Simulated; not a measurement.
# Ge2Sb2Te5 (P-3m1): notebook

The runs below take Ge2Sb2Te5 through relaxation of cell and atoms, single point, with BLYP, PBE.

All numbers are computed with an electronic-structure code; they aren't measurements. Logs are shortened: lines on timing, memory, paths and dates and some standing lists are left out, and cuts for length are marked.

**1. The structure**

Symmetry: P-3m1, No. 164, trigonal system. The conventional cell has a = 4.294 Å, b = 4.294 Å, c = 17.101 Å, α = 90.00°, β = 90.00°, γ = 120.00°. Te (site symmetry 3m) is surrounded by 3 Sb at 3.01 Å. Around Te (site symmetry 3m) lie 3 Ge at 3.00 Å and 3 Sb at 3.20 Å. Te (site symmetry -3m) is surrounded by 6 Ge at 3.04 Å. Sb (site symmetry 3m) has 6 Te at 3.01 to 3.20 Å as nearest neighbours. Around Ge (site symmetry 3m) lie 6 Te at 3.00 to 3.04 Å.

The cell comes from a database or a generator and needn't be the stable form of this composition.

**2. Relaxation of cell and atoms, BLYP**

Contents of input.yaml:

```yaml
crystal:
  lattice:
    - [4.2940644248, 0.0, 0.0]
    - [-2.1470322124, 3.7187688774, 0.0]
    - [0.0, 0.0, 17.101346]
  atoms:
    - { symbol: Te, position: [0.6666666667, 0.3333333333, 0.419892] }
    - { symbol: Te, position: [0.3333333333, 0.6666666667, 0.580108] }
    - { symbol: Te, position: [0.3333333333, 0.6666666667, 0.201542] }
    - { symbol: Te, position: [0.6666666667, 0.3333333333, 0.798458] }
    - { symbol: Te, position: [0.0, 0.0, 0.0] }
    - { symbol: Sb, position: [0.0, 0.0, 0.320068] }
    - { symbol: Sb, position: [0.0, 0.0, 0.679932] }
    - { symbol: Ge, position: [0.6666666667, 0.3333333333, 0.102895] }
    - { symbol: Ge, position: [0.3333333333, 0.6666666667, 0.897105] }
hamiltonian:
  xc: blyp
  pseudopotentials: { kind: paw }
kpoints:
  mp_grid: { grid: [5, 5, 2] }
scf:
  occupations: { method: fermi_dirac, width: 0.05 }
output:
  forces: true
  stress: true
  eigenvalues: true
relax:
  f_tol: 0.01
  max_steps: 40
  cell: { stress_tol: 0.05 }
```

Potentials or basis: built-in PAW.

Launch:

```console
$ dft run input.yaml --threads 4 --pin off --max-ram 11264MiB --backend cpu --events-out ev --progress --plain --runs-dir out
```

Log:

```text
Warning: RAYON_NUM_THREADS=4 ignored (pool sized by the plan → 4); use --threads N
Engine: dft, aarch64-unknown-linux-gnu
Pseudopotentials: kind: paw
Pseudopotential: Te, paw, valence charge 16, recommended cutoff 420 eV (normal), Te.paw
Pseudopotential: Sb, paw, valence charge 15, recommended cutoff 420 eV (normal), Sb.paw
Pseudopotential: Ge, paw, valence charge 14, recommended cutoff 420 eV (normal), Ge.paw
Functional definition: BLYP
  parameter beta = 0.0042
  parameter a = 0.04918
  parameter b = 0.132
  parameter c = 0.2533
  parameter d = 0.349
  exchange = b88_x(beta = beta)
  correlation = lyp_c(a = a, b = b, c = c, d = d)
Crystal: 9 atoms, lattice volume = 273.085 Å³
Basis set: ecut = 420 eV, 5295 PW (Γ), exchange–correlation on 60×60×240 points (8 copies of the dense FFT grid, shifted against one another)
Bands: 83, of which v1, the nominal top of the filled ones, is band 69 counted from 1 (68 counted from 0)
Symmetry: 12 space group operations
Space group: P-3m1 (ITA 164), of the structure as read, at distance tolerance 6.5e-5 Å
k-points: 10 of 50
Non-local potential: Te, projectors of the file, l = 0: 2, l = 1: 2, l = 2: 2, l = 3: 2
Non-local potential: Sb, projectors of the file, l = 0: 2, l = 1: 2, l = 2: 2, l = 3: 2
Non-local potential: Ge, projectors of the file, l = 0: 2, l = 1: 2, l = 2: 3, l = 3: 1
PAW form: soft (Blöchl's): semilocal exchange-correlation on the pseudo side does not see the compensation charge
PAW frozen core: Te, regenerated for the run's functional, and the local potential with it (the file was generated under x = pbe(κ = 0.804, μ = 0.2195149727645171), c = pbe(β = 0.06672455060314922))
PAW frozen core: Sb, regenerated for the run's functional, and the local potential with it (the file was generated under x = pbe(κ = 0.804, μ = 0.2195149727645171), c = pbe(β = 0.06672455060314922))
PAW frozen core: Ge, regenerated for the run's functional, and the local potential with it (the file was generated under x = pbe(κ = 0.804, μ = 0.2195149727645171), c = pbe(β = 0.06672455060314922))
PAW one-centre angular grid: Te, 590 points (default); XC on 64 Gauss nodes
PAW one-centre angular grid: Sb, 590 points (default); XC on 64 Gauss nodes
PAW one-centre angular grid: Ge, 590 points (default); XC on 64 Gauss nodes
Initial density: superposition of atomic densities (neutral atoms: chi_scale 0, normalization atom), corrected by the library's trained network
Initial wavefunctions: pseudopotential atomic-orbital guess
Functional: x = b88, c = lyp
SCF iter   1: F=—  HF=-56599.355833 eV  |F-HF|=—  |Δ(HF+E_count)|=         —  Δρ=6.33e-3  dr2=2.30e-1  ethr=1.77e-3  ⟨swp⟩=6.9  Hψ=3169  notcnv=0  defer=2
[... 222 lines left out ...]
SCF 15 converged in 10 iterations: F = -56599.818828 eV  dr2 = 7.46e-11
relax step  15: F+E_penalty+E_count = -56599.81882840 eV  Δ(F+E_penalty+E_count) = -6.245e-3 eV  max|allowed force component| = 4.674e-3 eV/Å  Δτ_max = 0.0000 Å  P = -0.005 GPa  Ω = 356.551 Å³  stress off target by 2.53e-2 GPa  SCF on the basis re-selected at this cell (its energy is not comparable with the rows above)  (10 SCF iters)
basis re-selected at this cell: Δ(F+E_penalty+E_count) = -6.245e-3 eV, ΔP = +0.008 GPa vs the last step (what re-selecting the basis moved, of the pressure what is left beyond the Pulay correction that the steps carried, after the strain that the cell walked since its last selection, with what the two solves' SCF thresholds leave and, on support functions, any second-order correction that the steps lacked; it is no measure of the basis error at this ecutwfc). The dense FFT grid was sized anew with the basis: this SCF ran on 30×30×144 points, the steps before it on 30×30×135, so part of this shift can come from that change (see relax.cell in the input reference). This SCF's stress stands 2.53e-2 GPa from its target on what of the cell is left free (relax.cell.stress_tol is 5.00e-2 GPa) and its largest allowed force component is 4.67e-3 eV/Å (relax.f_tol is 1.00e-2 eV/Å): within both
SCF converged after 10 iterations
Free energy (F): -56599.818828 eV
Harris-Foulkes:  -56599.818828 eV  (|F-HF|=4.22e-10)
Internal energy: -56599.818807 eV  (E = F + TS)
E sigma→0 (E₀):  -56599.818818 eV
Entropy (-TS):   -0.000021 eV (-0.002 meV/atom)
Fermi energy:    6.180199 eV
--- Per-component energies (eV) ---
  E_band       = -2316.039830
  E_kinetic    = 1532.590026
  E_local      = -30171.373147  (includes V_loc(G=0)·N_el)
  E_nonlocal   = -29.386279
  E_hartree    = 15316.419801
  E_xc         = -1030.600550
  E_vxc        = -813.757526  (∫ρ·V_xc dr)
  E_paw        = -36640.647131  (= ΣΔE_a)
  E_vpaw       = -3466.953213  (= ΣTr[D̂ρ^β])
  E_aug_tail   = -0.000480  (compensation charges beyond the density's cutoff)
  E_ewald      = -5576.761768
  E_core_change = -0.059280  (= ΣΔE_core)
  E_smearing   = -0.000021  (= −TS)
  E_closure    = -0.000000  (closes the sum)
  Σ components = -56599.818828   (vs F -56599.818828, Δ=0.00e0)
--- Forces (eV/Å), atoms counted from 1 ---
  atom   1  Te     0.00000000     0.00000000    -0.00467390
  atom   2  Te    -0.00000000    -0.00000000     0.00467390
  atom   3  Te     0.00000000     0.00000000     0.00167248
  atom   4  Te    -0.00000000    -0.00000000    -0.00167248
  atom   5  Te     0.00000000    -0.00000000     0.00000000
  atom   6  Sb    -0.00000000    -0.00000000     0.00066322
  atom   7  Sb    -0.00000000     0.00000000    -0.00066322
  atom   8  Ge    -0.00000000    -0.00000000     0.00184549
  atom   9  Ge     0.00000000     0.00000000    -0.00184549
  max |Σ_I F_I| component: 3.47e-17 eV/Å
--- Stress (GPa, compression-positive) ---
       -0.020047       0.000000      -0.000000
        0.000000      -0.020047       0.000000
       -0.000000       0.000000       0.025297
  P = ⅓ Tr σ = -0.0049 GPa (-0.049 kbar)
--- Band table (eV; the first three rows and the last of 10) ---
  k-point 0: bands = ["-30.6312", "-30.6312", "-30.6312", "-30.6312", "-30.5987", "-30.5987", "-30.5986", "-30.5986", "-30.5864", "-30.5864", "-30.2898", "-30.2898", "-30.2837", "-30.2837", "-30.2836", "-30.2836", "-30.2603", "-30.2603", "-30.2603", "-30.2603", "-30.1382", "-30.1376", "-30.1376", "-30.1305", "-30.1305", "-23.4759", "-23.4759", "-23.4759", "-23.4759", "-23.4683", "-23.4683", "-23.4683", "-23.4683", "-23.4678", "-23.4678", "-18.8003", "-18.8003", "-18.8000", "-18.8000", "-18.7980", "-18.7979", "-18.7945", "-18.7945", "-18.7942", "-18.7942", "-6.2635", "-6.2226", "-5.6831", "-5.2317", "-4.7153", "-2.3481", "-2.0047", "-0.9770", "0.0938", "4.2406", "4.3029", "4.3138", "4.3138", "4.3153", "4.3153", "4.8220", "4.8220", "4.9343", "4.9343", "5.1087", "5.1597", "5.1597", "5.1975", "5.5036", "6.6032", "6.7472", "6.7472", "6.9536", "7.0089", "7.0089", "7.7750", "7.8070", "7.8070", "8.7955", "8.8377", "8.8377", "10.2449", "11.6314"]
[... 3 lines left out ...]
--- Relaxed structure (13 steps of the walk, 13 accepted, 2 SCFs on fresh bases) ---
  F+E_penalty+E_count = -56599.81882840 eV   max|allowed force component| = 4.674e-3 eV/Å   (the final SCF, on the basis selected at the relaxed cell)
  cell:  # Å, volume = 356.5509 Å³
    - [4.42104953700729, -4.758898737319654e-33, -3.144272380014771e-33]
    - [-2.210524768503645, 3.828741210437744, 6.88380837133761e-32]
    - [6.768776438026431e-32, 4.386167131841128e-31, 21.063967431706633]
  atoms:
    - { symbol: Te, position: [0.6666666666666666, 0.3333333333333333, 0.3480873669722241] }
    - { symbol: Te, position: [0.3333333333333333, 0.6666666666666666, 0.6519126330277759] }
    - { symbol: Te, position: [0.3333333333333333, 0.6666666666666666, 0.16744811307075536] }
    - { symbol: Te, position: [0.6666666666666666, 0.3333333333333333, 0.8325518869292444] }
    - { symbol: Te, position: [-1.7624851671178053e-34, -1.3810519971459904e-34, -5.635435154820896e-21] }
    - { symbol: Sb, position: [-1.596180178620167e-32, -2.5998303846273243e-32, 0.26808523246477034] }
    - { symbol: Sb, position: [1.656657454950285e-32, 2.661977724498893e-32, 0.7319147675352298] }
    - { symbol: Ge, position: [0.6666666666666666, 0.3333333333333333, 0.08598451894301204] }
    - { symbol: Ge, position: [0.3333333333333333, 0.6666666666666666, 0.914015481056988] }
```

It took 81 s on 4 threads of Arm Neoverse V1, shared host; peak memory 1.2 GiB.

Results:

| Quantity | Value |
| --- | --- |
| Free energy | -56599.8188 eV |
| Relaxed volume | 39.62 Å³/atom |
| Relaxed cell | a = 4.421 Å, b = 4.421 Å, c = 21.064 Å, α = 90.00°, β = 90.00°, γ = 120.00° |
| Space group after relaxing (to 0.05 Å) | P-3m1 (No. 164) |
| Energy gained by relaxing | 57.6 meV/atom |
| Ionic steps | 15 |
| Pressure after relaxing | 0.0 GPa |
| Largest force after relaxing | 0.005 eV/Å |
| Band gap on the k mesh | 0.94 eV, indirect (least direct gap 1.10 eV) |

Forces on the atoms (eV/Å):
```
Te   0.000  0.000 -0.005
Te   0.000  0.000  0.005
Te   0.000  0.000  0.002
Te   0.000  0.000 -0.002
Te   0.000  0.000  0.000
Sb   0.000  0.000  0.001
Sb   0.000  0.000 -0.001
Ge   0.000  0.000  0.002
Ge   0.000  0.000 -0.002
```

Step by step:
```csv
step,energy change (eV),largest force (eV/Å),volume (Å³)
1,0.0000,0.0827,273.09
2,-0.3226,0.3541,312.50
3,-0.4241,0.0890,307.89
4,-0.4554,0.0566,309.83
5,-0.4748,0.0244,316.85
6,-0.4799,0.0187,322.92
7,-0.4800,0.0215,324.53
8,-0.4801,0.0021,325.14
9,-0.4969,0.0020,325.14
10,-0.5031,0.0128,331.06
11,-0.5092,0.0139,341.59
12,-0.5120,0.0161,352.82
13,-0.5113,0.0059,358.28
14,-0.5118,0.0044,356.55
15,-0.5180,0.0047,356.55
```

Final structure:
```xyz
9
Lattice="4.4210 0.0000 0.0000 -2.2105 3.8287 0.0000 0.0000 0.0000 21.0640" Properties=species:S:1:pos:R:3 pbc="T T T"
Te    2.2105    1.2762    7.3321
Te    0.0000    2.5525   13.7319
Te    0.0000    2.5525    3.5271
Te    2.2105    1.2762   17.5368
Te    0.0000    0.0000    0.0000
Sb    0.0000    0.0000    5.6469
Sb    0.0000    0.0000   15.4170
Ge    2.2105    1.2762    1.8112
Ge    0.0000    2.5525   19.2528
```

Levels at points of the mesh, in eV from the valence-band top:
| k point | band 66 | band 67 | band 68 | band 69 | band 70 | band 71 | band 72 | band 73 |
| --- | --- | --- | --- | --- | --- | --- | --- | --- |
| (0.00, 0.00, 0.00) | -0.50 | -0.50 | -0.46 | -0.16 | 0.94 | 1.09 | 1.09 | 1.29 |
| (0.00, 0.00, -0.50) | -0.50 | -0.50 | -0.42 | -0.17 | 0.95 | 1.09 | 1.09 | 1.29 |

Caveat: the volume moved by over 15 %; odd divisions of the mesh miss points on the zone boundary, where band edges often lie, so the gap on the mesh can be too wide; the plane-wave basis is chosen anew once the cell has moved, so the energies of steps on either side of that aren't comparable; spin-orbit coupling is left out, which moves the levels of the heavy elements; the PAW data sets come from PBE, with cores solved anew for the run's functional, which leaves a small shift of forces and pressure. A k mesh can miss the band edges.

**3. Single point, PBE**

Changes to input.yaml since step 2:

```diff
@@ -16,8 +16,8 @@
 hamiltonian:
-  xc: blyp
+  xc: pbe
   pseudopotentials: { kind: paw }
 kpoints:
-  mp_grid: { grid: [5, 5, 2] }
+  mp_grid: { grid: [7, 7, 2] }
 scf:
-  occupations: { method: fermi_dirac, width: 0.05 }
+  occupations: { method: gaussian, width: 0.011 }
 output:
@@ -26,5 +26,5 @@
   eigenvalues: true
-relax:
-  f_tol: 0.01
-  max_steps: 40
-  cell: { stress_tol: 0.05 }
+  write_density: true
+  write_potential: true
+  elf: true
+  volumetric_format: npy
```

Potentials or basis: built-in PAW.

Launch:

```console
$ dft run input.yaml --threads 4 --pin off --max-ram 11264MiB --backend cpu --events-out ev --progress --plain --runs-dir out
```

Wall time 7.6 s (4 threads of Arm Neoverse V1, shared host); peak memory 0.98 GiB.

Results (log left out):

```yaml
Free_energy: -56459.6702 eV
Pressure: 0.3 GPa
Largest_force: 0.091 eV/Å
Band_gap_on_the_k_mesh: 0.28 eV, direct
```

Forces in eV/Å, atoms in the order of the input:
```
Te   0.000  0.000 -0.054
Te   0.000  0.000  0.054
Te   0.000  0.000 -0.043
Te   0.000  0.000  0.043
Te   0.000  0.000  0.000
Sb   0.000  0.000 -0.065
Sb   0.000  0.000  0.065
Ge   0.000  0.000 -0.091
Ge   0.000  0.000  0.091
```

Levels at points of the mesh, in eV from the valence-band top:
| k point | band 65 | band 66 | band 67 | band 68 | band 69 | band 70 | band 71 | band 72 | band 73 | band 74 |
| --- | --- | --- | --- | --- | --- | --- | --- | --- | --- | --- |
| (0.00, 0.00, 0.00) | -1.26 | -1.26 | -1.14 | -0.83 | 0.00 | 0.28 | 0.28 | 0.33 | 0.92 | 0.92 |
| (0.00, 0.00, -0.50) | -1.42 | -1.34 | -1.34 | -0.70 | -0.14 | 0.50 | 0.50 | 0.57 | 0.57 | 0.58 |

Caveat: odd divisions of the mesh miss points on the zone boundary, where band edges often lie, so the gap on the mesh can be too wide; spin-orbit coupling is left out, which moves the levels of the heavy elements. A k mesh can miss the band edges.

**4. Relaxation of cell and atoms, PBE**

Changes to input.yaml since step 3:

```diff
@@ -19,5 +19,5 @@
 kpoints:
-  mp_grid: { grid: [7, 7, 2] }
+  mp_grid: { grid: [5, 5, 2] }
 scf:
-  occupations: { method: gaussian, width: 0.011 }
+  occupations: { method: fermi_dirac, width: 0.05 }
 output:
@@ -26,5 +26,5 @@
   eigenvalues: true
-  write_density: true
-  write_potential: true
-  elf: true
-  volumetric_format: npy
+relax:
+  f_tol: 0.01
+  max_steps: 40
+  cell: { stress_tol: 0.05 }
```

Launch:

```console
$ dft run input.yaml --threads 4 --pin off --max-ram 11264MiB --backend cpu --events-out ev --progress --plain --runs-dir out
```

Wall time 28 s (4 threads of Arm Neoverse V2, shared host); peak memory 0.96 GiB.

It converged, with:

| Item | Value |
| --- | --- |
| Free energy | -56459.7521 eV |
| Relaxed volume | 31.73 Å³/atom |
| Relaxed cell | a = 4.287 Å, b = 4.287 Å, c = 17.945 Å, α = 90.00°, β = 90.00°, γ = 120.00° |
| Space group after relaxing (to 0.05 Å) | P-3m1 (No. 164) |
| Energy gained by relaxing | 6.7 meV/atom |
| Ionic steps | 8 |
| Pressure after relaxing | 0.0 GPa |
| Largest force after relaxing | 0.004 eV/Å |
| Band gap on the k mesh | 0.73 eV, direct |

Forces in eV/Å, atoms in the order of the input:
```
Te   0.000  0.000  0.000
Te   0.000  0.000  0.000
Te   0.000  0.000  0.004
Te   0.000  0.000 -0.004
Te   0.000  0.000  0.000
Sb   0.000  0.000 -0.001
Sb   0.000  0.000  0.001
Ge   0.000  0.000 -0.002
Ge   0.000  0.000  0.002
```

The path:
```tsv
step	energy change (eV)	largest force (eV/Å)	volume (Å³)
1	0.0000	0.1175	273.09
2	-0.0242	0.1643	277.01
3	-0.0425	0.1008	278.43
4	-0.0551	0.0277	281.48
5	-0.0574	0.0124	283.26
6	-0.0581	0.0044	284.91
7	-0.0580	0.0035	285.58
8	-0.0600	0.0035	285.58
```

Final structure:
```cif
data_structure
_symmetry_space_group_name_H-M 'P 1'
_symmetry_Int_Tables_number 1
_cell_length_a 4.2867
_cell_length_b 4.2867
_cell_length_c 17.9453
_cell_angle_alpha 90.000
_cell_angle_beta 90.000
_cell_angle_gamma 120.000
_cell_volume 285.58
loop_
_atom_site_label
_atom_site_type_symbol
_atom_site_fract_x
_atom_site_fract_y
_atom_site_fract_z
_atom_site_occupancy
Te1 Te 0.66667 0.33333 0.39956 1
Te2 Te 0.33333 0.66667 0.60044 1
Te3 Te 0.33333 0.66667 0.19035 1
Te4 Te 0.66667 0.33333 0.80965 1
Te5 Te 0.00000 0.00000 0.00000 1
Sb1 Sb 0.00000 0.00000 0.30495 1
Sb2 Sb 0.00000 0.00000 0.69505 1
Ge1 Ge 0.66667 0.33333 0.09746 1
Ge2 Ge 0.33333 0.66667 0.90254 1
```

Levels at points of the mesh, in eV from the valence-band top:
```
            k point  band 67  band 68  band 69  band 70  band 71  band 72
 (0.00, 0.00, 0.00)    -0.70    -0.50     0.00     0.73     0.78     0.78
(0.00, 0.00, -0.50)    -0.92    -0.30    -0.10     0.80     0.84     0.84
```

Caveat: odd divisions of the mesh miss points on the zone boundary, where band edges often lie, so the gap on the mesh can be too wide; the plane-wave basis is chosen anew once the cell has moved, so the energies of steps on either side of that aren't comparable; spin-orbit coupling is left out, which moves the levels of the heavy elements; this functional lacks dispersion, which binds the layers, so the pressure and a relaxed spacing across them are unreliable. A k mesh can miss the band edges.

**5. Summary**

| task | level | cell | k mesh | smearing | gap on the mesh (eV) | pressure (GPa) | relaxed volume (Å³/atom) |
| --- | --- | --- | --- | --- | --- | --- | --- |
| relaxation of cell and atoms | BLYP | relaxed | 5 × 5 × 2 | fermi-dirac 0.05 eV | 0.94 | 0.0 | 39.62 |
| single point | PBE | as given | 7 × 7 × 2 | gaussian 0.011 eV | 0.28 | 0.3 | - |
| relaxation of cell and atoms | PBE | relaxed | 5 × 5 × 2 | fermi-dirac 0.05 eV | 0.73 | 0.0 | 31.73 |

Alike in all rows: potentials or basis built-in PAW; no spin polarisation; cutoff (eV) 420.

Caveats: odd divisions of the mesh miss points on the zone boundary, where band edges often lie, so the gap on the mesh can be too wide; spin-orbit coupling is left out, which moves the levels of the heavy elements; the plane-wave basis is chosen anew once the cell has moved, so the energies of steps on either side of that aren't comparable (some runs); the volume moved by over 15 % (some runs); the PAW data sets come from PBE, with cores solved anew for the run's functional, which leaves a small shift of forces and pressure (some runs); this functional lacks dispersion, which binds the layers, so the pressure and a relaxed spacing across them are unreliable (some runs).

Absolute energies hang on the potentials; compare differences alone.
